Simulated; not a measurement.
# C6H12O: a spread of methods and bases

How do the results and run time of C6H12O respond when the settings are drawn wide?

Computed with an electronic-structure code, Gaussian basis. Level: the settings change from run to run.

## (1) The relaxed structure

The geometry comes from an earlier relaxation with PBE0-D4 in a triple-zeta def2 set; it is a stationary point, not always the lowest conformer.

19 atoms, charge 0, spin multiplicity 1.

Atoms are counted from 1 here; the program's logs count them from 0.

Bond lengths: C1–C2 1.515 Å, C1–H8 1.090 Å, C1–H9 1.092 Å, C1–H10 1.092 Å, C2–C3 1.513 Å, C2–H11 1.097 Å, C2–H12 1.096 Å, C3–O4 1.207 Å, C3–C5 1.520 Å, C5–C6 1.529 Å, C5–C7 1.516 Å, C5–H13 1.099 Å, C6–H14 1.091 Å, C6–H15 1.094 Å, C6–H16 1.092 Å, C7–H17 1.090 Å, C7–H18 1.092 Å, C7–H19 1.092 Å. Angles: C2–C1–H8 110.8°, C2–C1–H9 110.8°, C2–C1–H10 111.0°, H8–C1–H9 108.6°, H8–C1–H10 107.2°, H9–C1–H10 108.3°, C1–C2–C3 113.4°, C1–C2–H11 110.4°, C1–C2–H12 111.8°, C3–C2–H11 107.0°, C3–C2–H12 108.7°, H11–C2–H12 105.1°, C2–C3–O4 121.2°, C2–C3–C5 117.1°, O4–C3–C5 121.7°, C3–C5–C6 111.2°, C3–C5–C7 111.5°, C3–C5–H13 105.5° and more.

Geometry (Å):

```
C     2.2518   -1.5629    0.7355
C     1.4077   -0.6202   -0.0967
C     0.0545   -0.3277    0.5146
O    -0.3845   -1.0013    1.4144
C    -0.7213    0.8502   -0.0528
C    -0.9357    0.6963   -1.5586
C    -2.0308    1.0594    0.6828
H     1.7289   -2.5049    0.9024
H     3.2006   -1.7742    0.2388
H     2.4661   -1.1345    1.7163
H     1.2245   -1.0465   -1.0907
H     1.9223    0.3291   -0.2831
H    -0.0767    1.7274    0.1011
H     0.0046    0.6418   -2.1097
H    -1.5121   -0.2073   -1.7761
H    -1.4979    1.5490   -1.9450
H    -1.8705    1.1722    1.7554
H    -2.6935    0.2027    0.5430
H    -2.5382    1.9515    0.3086
```

## (2) r2SCAN50/x2c-TZVPPall

Options: a point charge of 1.00 e beside it, D3(BJ) with three-body dispersion, relativity set to none.

The input, in.yaml:

```yaml
crystal:
  periodic: [false, false, false]
  atoms:
    - {symbol: C, position_ang: [2.251828, -1.562902, 0.735452]}
    - {symbol: C, position_ang: [1.407687, -0.620167, -0.096715]}
    - {symbol: C, position_ang: [0.054494, -0.327681, 0.514639]}
    - {symbol: O, position_ang: [-0.384487, -1.001255, 1.414363]}
    - {symbol: C, position_ang: [-0.721332, 0.850151, -0.052802]}
    - {symbol: C, position_ang: [-0.935675, 0.696309, -1.558614]}
    - {symbol: C, position_ang: [-2.030792, 1.059396, 0.682769]}
    - {symbol: H, position_ang: [1.728948, -2.504866, 0.902415]}
    - {symbol: H, position_ang: [3.200616, -1.774236, 0.238759]}
    - {symbol: H, position_ang: [2.466148, -1.134481, 1.716325]}
    - {symbol: H, position_ang: [1.224533, -1.046539, -1.090724]}
    - {symbol: H, position_ang: [1.922320, 0.329060, -0.283074]}
    - {symbol: H, position_ang: [-0.076669, 1.727362, 0.101099]}
    - {symbol: H, position_ang: [0.004553, 0.641790, -2.109727]}
    - {symbol: H, position_ang: [-1.512060, -0.207298, -1.776115]}
    - {symbol: H, position_ang: [-1.497924, 1.549004, -1.944995]}
    - {symbol: H, position_ang: [-1.870500, 1.172169, 1.755363]}
    - {symbol: H, position_ang: [-2.693521, 0.202700, 0.542990]}
    - {symbol: H, position_ang: [-2.538178, 1.951492, 0.308600]}
basis:
  gaussian: {orbitals: x2c-TZVPPall, point_charges: [{charge: 1.00, position_ang: [7.528, 0.241, 0.449]}]}
hamiltonian: {xc: {name: r2SCAN50}, dispersion: d3bjatm, pseudopotentials: {relativity: none}}
output: {forces: true}
```

Started as:

```console
> dft run in.yaml --threads 2 --pin off --events-out ev --progress --plain --max-ram 32768MiB --backend cuda --devices 0, --max-vram 18GiB
```

Standard output (excerpt; [...] marks lines left out):

```text
Functional definition: r2SCAN50
  name "r2SCAN50"
  cite "Bursch, Neugebauer, Ehlert & Grimme, J. Chem. Phys. 156, 134105 (2022) doi:10.1063/5.0086040"
  cite "Furness, Kaplan, Ning, Perdew & Sun, J. Phys. Chem. Lett. 11, 8208 (2020) doi:10.1021/acs.jpclett.0c02405"
  cite "Furness, Kaplan, Ning, Perdew & Sun, J. Phys. Chem. Lett. 11, 9248 (2020) doi:10.1021/acs.jpclett.0c03077"
  parent r2scan
[...]
2211 factors; their error is unknown
[...]
mean field -8461.75071017 eV, -310.9636030181 hartree, gradient 7.7e-5 eV, S^2 0.000000; 0 other end points of the search recorded, 0 dependent functions left out
[...]
reference -8461.75071880 eV, -310.9636033351 hartree; 28, 28 occupied and 357, 357 virtual orbitals, 2211 factors
WARN: the results are in doubt because the basis set is contracted for relativity, which is off
Total energy: -8461.90309913 eV, -310.9692032092 hartree
Atom 0 at     2.251828    -1.562902     0.735452 Å, force    -0.035603    -0.014770     0.114320 eV/Å
Atom 1 at     1.407687    -0.620167    -0.096715 Å, force     0.038573     0.002117    -0.171417 eV/Å
Atom 2 at     0.054494    -0.327681     0.514639 Å, force    -0.576111    -0.399848     0.739460 eV/Å
Atom 3 at    -0.384487    -1.001255     1.414363 Å, force     0.642198     0.703040    -1.019347 eV/Å
Atom 4 at    -0.721332     0.850151    -0.052802 Å, force     0.101371     0.015753     0.028090 eV/Å
Atom 5 at    -0.935675     0.696309    -1.558614 Å, force    -0.032080    -0.035007    -0.072753 eV/Å
Atom 6 at    -2.030792     1.059396     0.682769 Å, force    -0.069595    -0.028970     0.058268 eV/Å
Atom 7 at     1.728948    -2.504866     0.902415 Å, force     0.184922     0.307023    -0.053434 eV/Å
Atom 8 at     3.200616    -1.774236     0.238759 Å, force    -0.248880     0.005222     0.077086 eV/Å
Atom 9 at     2.466148    -1.134481     1.716325 Å, force    -0.108572    -0.124421    -0.255028 eV/Å
Atom 10 at     1.224533    -1.046539    -1.090724 Å, force     0.038765     0.123113     0.333096 eV/Å
Atom 11 at     1.922320     0.329060    -0.283074 Å, force    -0.192085    -0.250847     0.069597 eV/Å
Atom 12 at    -0.076669     1.727362     0.101099 Å, force    -0.184647    -0.258167    -0.036127 eV/Å
Atom 13 at     0.004553     0.641790    -2.109727 Å, force    -0.272318     0.020347     0.154823 eV/Å
Atom 14 at    -1.512060    -0.207298    -1.776115 Å, force     0.176192     0.281895     0.077033 eV/Å
Atom 15 at    -1.497924     1.549004    -1.944995 Å, force     0.183866    -0.275452     0.144398 eV/Å
Atom 16 at    -1.870500     1.172169     1.755363 Å, force    -0.041500    -0.034530    -0.337253 eV/Å
Atom 17 at    -2.693521     0.202700     0.542990 Å, force     0.220938     0.263993     0.029707 eV/Å
Atom 18 at    -2.538178     1.951492     0.308600 Å, force     0.179223    -0.288087     0.106099 eV/Å
Dipole moment:    -0.004147     0.333889    -0.463288 e Å
In doubt: the basis set is contracted for relativity, which is off
```

Wall time 3.4 s (1 × H100 (card shared with other runs) with 2 threads of AMD EPYC 7R13, shared host); peak host memory 0.95 GiB.

Largest force 1.395 eV/Å, dipole 2.74 D. The log holds a warning on this run.

## (3) B3LYP5/def2-TZVPP

Set apart from the defaults: multiplicity 3, high accuracy.

Edit in.yaml of step 2 so:

```diff
@@ -23,4 +23,6 @@
 basis:
-  gaussian: {orbitals: x2c-TZVPPall, point_charges: [{charge: 1.00, position_ang: [7.528, 0.241, 0.449]}]}
-hamiltonian: {xc: {name: r2SCAN50}, dispersion: d3bjatm, pseudopotentials: {relativity: none}}
+  gaussian: {orbitals: def2-TZVPP}
+magnetization: {spin_polarized: true, initial_magnetization: 2}
+hamiltonian: {xc: {name: B3LYP5}}
+accuracy: high
 output: {forces: true}
```

Same command.

Standard output (excerpt; [...] marks lines left out):

```text
Functional definition: B3LYP5
  name "B3LYP5"
  cite "Stephens, Devlin, Chabalowski & Frisch, J. Phys. Chem. 98, 11623 (1994) doi:10.1021/j100096a001"
  cite "Becke, Phys. Rev. A 38, 3098 (1988) doi:10.1103/PhysRevA.38.3098"
  cite "Lee, Yang & Parr, Phys. Rev. B 37, 785 (1988) doi:10.1103/PhysRevB.37.785"
  cite "Vosko, Wilk & Nusair, Can. J. Phys. 58, 1200 (1980) doi:10.1139/p80-159"
[...]
7062 factors; integrals over basis functions are off by at most 4.9e-8 eV
[...]
mean field -8459.42143541 eV, -310.8780037495 hartree, gradient 3.8e-8 eV, S^2 2.006617; 0 other end points of the search recorded, 0 dependent functions left out
[...]
reference -8459.42149028 eV, -310.8780057658 hartree; 29, 27 occupied and 356, 358 virtual orbitals, 7062 factors
Total energy: -8459.42149028 eV, -310.8780057658 hartree
[...]
Atom 9 at     2.466148    -1.134481     1.716325 Å, force     0.047296    -0.011704    -0.026685 eV/Å
Atom 10 at     1.224533    -1.046539    -1.090724 Å, force     0.202333    -0.179823    -0.119492 eV/Å
Atom 11 at     1.922320     0.329060    -0.283074 Å, force     0.041564     0.074415     0.111732 eV/Å
Atom 12 at    -0.076669     1.727362     0.101099 Å, force    -0.029825     0.166715    -0.009367 eV/Å
Atom 13 at     0.004553     0.641790    -2.109727 Å, force    -0.051005     0.005772     0.040886 eV/Å
Atom 14 at    -1.512060    -0.207298    -1.776115 Å, force     0.021049     0.033064     0.000576 eV/Å
Atom 15 at    -1.497924     1.549004    -1.944995 Å, force    -0.002727     0.098755    -0.023435 eV/Å
Atom 16 at    -1.870500     1.172169     1.755363 Å, force    -0.016592     0.065130    -0.017307 eV/Å
Atom 17 at    -2.693521     0.202700     0.542990 Å, force    -0.029495     0.047538    -0.029062 eV/Å
Atom 18 at    -2.538178     1.951492     0.308600 Å, force     0.015925    -0.041650     0.027539 eV/Å
Dipole moment:     0.114508     0.185879    -0.248202 e Å
```

Wall time 15 s (1 × H100 (card shared with other runs) with 2 threads of AMD EPYC 7R13, shared host); peak host memory 1.7 GiB.

Largest force 6.335 eV/Å, dipole 1.59 D, ⟨S²⟩ 2.007.

## (4) PBE0-DH/6-31G

Set apart from the defaults: unrestricted orbitals, coordinates scaled by 1.05, a point charge of 0.50 e beside it.

The input, in.yaml:

```yaml
crystal:
  periodic: [false, false, false]
  atoms:
    - {symbol: C, position_ang: [2.364420, -1.641047, 0.772225]}
    - {symbol: C, position_ang: [1.478072, -0.651175, -0.101551]}
    - {symbol: C, position_ang: [0.057218, -0.344065, 0.540371]}
    - {symbol: O, position_ang: [-0.403711, -1.051318, 1.485081]}
    - {symbol: C, position_ang: [-0.757399, 0.892658, -0.055442]}
    - {symbol: C, position_ang: [-0.982459, 0.731124, -1.636545]}
    - {symbol: C, position_ang: [-2.132331, 1.112365, 0.716908]}
    - {symbol: H, position_ang: [1.815395, -2.630109, 0.947535]}
    - {symbol: H, position_ang: [3.360647, -1.862948, 0.250697]}
    - {symbol: H, position_ang: [2.589456, -1.191205, 1.802141]}
    - {symbol: H, position_ang: [1.285759, -1.098866, -1.145260]}
    - {symbol: H, position_ang: [2.018436, 0.345513, -0.297227]}
    - {symbol: H, position_ang: [-0.080502, 1.813730, 0.106154]}
    - {symbol: H, position_ang: [0.004781, 0.673880, -2.215214]}
    - {symbol: H, position_ang: [-1.587663, -0.217662, -1.864920]}
    - {symbol: H, position_ang: [-1.572820, 1.626454, -2.042244]}
    - {symbol: H, position_ang: [-1.964025, 1.230777, 1.843132]}
    - {symbol: H, position_ang: [-2.828197, 0.212835, 0.570140]}
    - {symbol: H, position_ang: [-2.665087, 2.049067, 0.324030]}
basis:
  gaussian: {orbitals: 6-31G, point_charges: [{charge: 0.50, position_ang: [8.351, 0.057, -0.018]}]}
magnetization: {spin_polarized: true, initial_magnetization: 0}
hamiltonian: {xc: {name: PBE0-DH}}
```

Started as:

```console
> dft run in.yaml --threads 2 --pin off --events-out ev --progress --plain --max-ram 32768MiB --backend cpu
```

Standard output (excerpt; [...] marks lines left out):

```text
Functional definition: PBE0-DH
  name "PBE0-DH"
  cite "Brémond & Adamo, J. Chem. Phys. 135, 024106 (2011) doi:10.1063/1.3604569"
  cite "Perdew, Burke & Ernzerhof, Phys. Rev. Lett. 77, 3865 (1996) doi:10.1103/PhysRevLett.77.3865"
[...]
1221 factors; integrals over basis functions are off by at most 1.9e-4 eV
[...]
mean field -8446.50956832 eV, -310.4035013859 hartree, gradient 1.7e-6 eV, S^2 0.000000; 0 other end points of the search recorded, 0 dependent functions left out
7 core orbitals not correlated: weight in the atoms' cores, before any rotation towards them, 1.000 or more for the frozen orbitals, at most 0.000 for the correlated occupied ones
reference -8446.50958152 eV, -310.4035018711 hartree; 21, 21 occupied and 59, 59 virtual orbitals, 1221 factors
second order -24.26092538 eV of doubles, -0.00000000 eV of singles
Total energy: -8449.54219720 eV, -310.5149484415 hartree
```

Run time: 3.9 s. Hardware: 2 threads of AMD EPYC 7R13, shared host.

⟨S²⟩ 0.000.

## (5) HSE06/cc-pVTZ-DK

Options: multiplicity 3, the search for lower states set to full.

The input, in.yaml:

```yaml
crystal:
  periodic: [false, false, false]
  atoms:
    - {symbol: C, position_ang: [2.251828, -1.562902, 0.735452]}
    - {symbol: C, position_ang: [1.407687, -0.620167, -0.096715]}
    - {symbol: C, position_ang: [0.054494, -0.327681, 0.514639]}
    - {symbol: O, position_ang: [-0.384487, -1.001255, 1.414363]}
    - {symbol: C, position_ang: [-0.721332, 0.850151, -0.052802]}
    - {symbol: C, position_ang: [-0.935675, 0.696309, -1.558614]}
    - {symbol: C, position_ang: [-2.030792, 1.059396, 0.682769]}
    - {symbol: H, position_ang: [1.728948, -2.504866, 0.902415]}
    - {symbol: H, position_ang: [3.200616, -1.774236, 0.238759]}
    - {symbol: H, position_ang: [2.466148, -1.134481, 1.716325]}
    - {symbol: H, position_ang: [1.224533, -1.046539, -1.090724]}
    - {symbol: H, position_ang: [1.922320, 0.329060, -0.283074]}
    - {symbol: H, position_ang: [-0.076669, 1.727362, 0.101099]}
    - {symbol: H, position_ang: [0.004553, 0.641790, -2.109727]}
    - {symbol: H, position_ang: [-1.512060, -0.207298, -1.776115]}
    - {symbol: H, position_ang: [-1.497924, 1.549004, -1.944995]}
    - {symbol: H, position_ang: [-1.870500, 1.172169, 1.755363]}
    - {symbol: H, position_ang: [-2.693521, 0.202700, 0.542990]}
    - {symbol: H, position_ang: [-2.538178, 1.951492, 0.308600]}
basis:
  gaussian: {orbitals: cc-pVTZ-DK}
magnetization: {spin_polarized: true, initial_magnetization: 2}
hamiltonian: {xc: {name: HSE06}}
scf: {lower_state_search: full}
```

Started as:

```console
> dft run in.yaml --threads 2 --pin off --events-out ev --progress --plain --max-ram 32768MiB --backend cuda --devices 0, --max-vram 18GiB
```

Standard output (excerpt; [...] marks lines left out):

```text
Functional definition: HSE06
  name "HSE06"
  cite "Heyd, Scuseria & Ernzerhof, J. Chem. Phys. 118, 8207 (2003) doi:10.1063/1.1564060"
  cite "Krukau, Vydrov, Izmaylov & Scuseria, J. Chem. Phys. 125, 224106 (2006) doi:10.1063/1.2404663"
  cite "Heyd & Scuseria, J. Chem. Phys. 120, 7274 (2004) doi:10.1063/1.1668634"
  cite "Ernzerhof & Perdew, J. Chem. Phys. 109, 3313 (1998) doi:10.1063/1.476928"
  cite "Perdew, Burke & Ernzerhof, Phys. Rev. Lett. 77, 3865 (1996) doi:10.1103/PhysRevLett.77.3865"
  parent pbe
[...]
  # The whole range is PBE's own exchange, as in plane waves. The composition of these papers is wPBEh.
[...]
1931 factors; their error is unknown
143 factors; integrals over basis functions are off by at most 2.7e-7 eV
[...]
mean field -8457.68346461 eV, -310.8141345006 hartree, gradient 5.5e-5 eV, S^2 2.007295; 8 other end points of the search recorded, 0 dependent functions left out
reference -8457.68351345 eV, -310.8141362954 hartree; 29, 27 occupied and 349, 351 virtual orbitals, 1931 factors
Total energy: -8457.68351345 eV, -310.8141362954 hartree
Relativity: scalar
```

It took 19 s on 1 × H100 (card shared with other runs) with 2 threads of AMD EPYC 7R13, shared host; peak host memory 1.1 GiB.

⟨S²⟩ 2.007.

## (6) LC-wPBE/ANO-RCC-VTZP

This run has charge +1, multiplicity 2, restricted open-shell orbitals.

Edit in.yaml of step 5 so:

```diff
@@ -23,5 +23,5 @@
 basis:
-  gaussian: {orbitals: cc-pVTZ-DK}
-magnetization: {spin_polarized: true, initial_magnetization: 2}
-hamiltonian: {xc: {name: HSE06}}
-scf: {lower_state_search: full}
+  gaussian: {orbitals: ANO-RCC-VTZP}
+total_charge: 1
+magnetization: {spin_polarized: false, initial_magnetization: 1}
+hamiltonian: {xc: {name: LC-wPBE}}
```

Same command.

Standard output (excerpt; [...] marks lines left out):

```text
Functional definition: LC-wPBE
  name "LC-wPBE"
  cite "Vydrov & Scuseria, J. Chem. Phys. 125, 234109 (2006) doi:10.1063/1.2409292"
  cite "Heyd & Scuseria, J. Chem. Phys. 120, 7274 (2004) doi:10.1063/1.1668634"
  cite "Ernzerhof & Perdew, J. Chem. Phys. 109, 3313 (1998) doi:10.1063/1.476928"
  cite "Perdew, Burke & Ernzerhof, Phys. Rev. Lett. 77, 3865 (1996) doi:10.1103/PhysRevLett.77.3865"
  parent pbe
[...]
2186 factors; their error is unknown
931 factors; integrals over basis functions are off by at most 1.5e-5 eV
[...]
mean field -8458.25389026 eV, -310.8350972566 hartree, gradient 1.4e-5 eV, S^2 0.750000; 0 other end points of the search recorded, 0 dependent functions left out
reference -8458.25389027 eV, -310.8350972569 hartree; 28, 27 occupied and 350, 351 virtual orbitals, 2186 factors
Total energy: -8458.25389027 eV, -310.8350972569 hartree
Relativity: scalar
```

Wall time 8 s (1 × H100 (card shared with other runs) with 2 threads of AMD EPYC 7R13, shared host); peak host memory 1.2 GiB.

## (7) HSE06/pcseg-2

This run has multiplicity 3, atoms shaken by 0.03 Å, a grid of angular degree 23.

The input, in.yaml:

```yaml
crystal:
  periodic: [false, false, false]
  atoms:
    - {symbol: C, position_ang: [2.259700, -1.554436, 0.688573]}
    - {symbol: C, position_ang: [1.395704, -0.661899, -0.123847]}
    - {symbol: C, position_ang: [-0.001703, -0.242155, 0.495475]}
    - {symbol: O, position_ang: [-0.348767, -1.008211, 1.468821]}
    - {symbol: C, position_ang: [-0.733285, 0.853364, -0.005652]}
    - {symbol: C, position_ang: [-0.925206, 0.716003, -1.529205]}
    - {symbol: C, position_ang: [-2.001842, 1.007787, 0.681786]}
    - {symbol: H, position_ang: [1.742354, -2.534096, 0.920982]}
    - {symbol: H, position_ang: [3.212438, -1.776217, 0.236265]}
    - {symbol: H, position_ang: [2.399468, -1.163404, 1.740417]}
    - {symbol: H, position_ang: [1.250548, -1.030117, -1.016271]}
    - {symbol: H, position_ang: [1.970412, 0.322259, -0.306561]}
    - {symbol: H, position_ang: [-0.039973, 1.756984, 0.053396]}
    - {symbol: H, position_ang: [0.008383, 0.601905, -2.141293]}
    - {symbol: H, position_ang: [-1.476766, -0.239802, -1.768937]}
    - {symbol: H, position_ang: [-1.509428, 1.529247, -1.972681]}
    - {symbol: H, position_ang: [-1.862735, 1.181860, 1.728750]}
    - {symbol: H, position_ang: [-2.627554, 0.174270, 0.570590]}
    - {symbol: H, position_ang: [-2.560298, 1.965841, 0.296256]}
basis:
  gaussian: {orbitals: pcseg-2, final_grid: {core_spheres: 8, valence_spheres: 7, degree: 23}}
magnetization: {spin_polarized: true, initial_magnetization: 2}
hamiltonian: {xc: {name: HSE06}}
```

Launched as before.

Standard output (excerpt; [...] marks lines left out):

```text
Functional definition: HSE06
  name "HSE06"
  cite "Heyd, Scuseria & Ernzerhof, J. Chem. Phys. 118, 8207 (2003) doi:10.1063/1.1564060"
  cite "Krukau, Vydrov, Izmaylov & Scuseria, J. Chem. Phys. 125, 224106 (2006) doi:10.1063/1.2404663"
  cite "Heyd & Scuseria, J. Chem. Phys. 120, 7274 (2004) doi:10.1063/1.1668634"
  cite "Ernzerhof & Perdew, J. Chem. Phys. 109, 3313 (1998) doi:10.1063/1.476928"
  cite "Perdew, Burke & Ernzerhof, Phys. Rev. Lett. 77, 3865 (1996) doi:10.1103/PhysRevLett.77.3865"
  parent pbe
[...]
  # The whole range is PBE's own exchange, as in plane waves. The composition of these papers is wPBEh.
[...]
1738 factors; their error is unknown
143 factors; integrals over basis functions are off by at most 2.9e-7 eV
[...]
mean field -8453.24062244 eV, -310.6508630623 hartree, gradient 2.2e-5 eV, S^2 2.007913; 0 other end points of the search recorded, 0 dependent functions left out
reference -8453.24068715 eV, -310.6508654405 hartree; 29, 27 occupied and 349, 351 virtual orbitals, 1738 factors
Total energy: -8453.24068715 eV, -310.6508654405 hartree
```

Run time: 4 s. Hardware: 1 × H100 (card shared with other runs) with 2 threads of AMD EPYC 7R13, shared host; peak host memory 0.9 GiB.

⟨S²⟩ 2.008.

(Continued in part 2 of 2.)
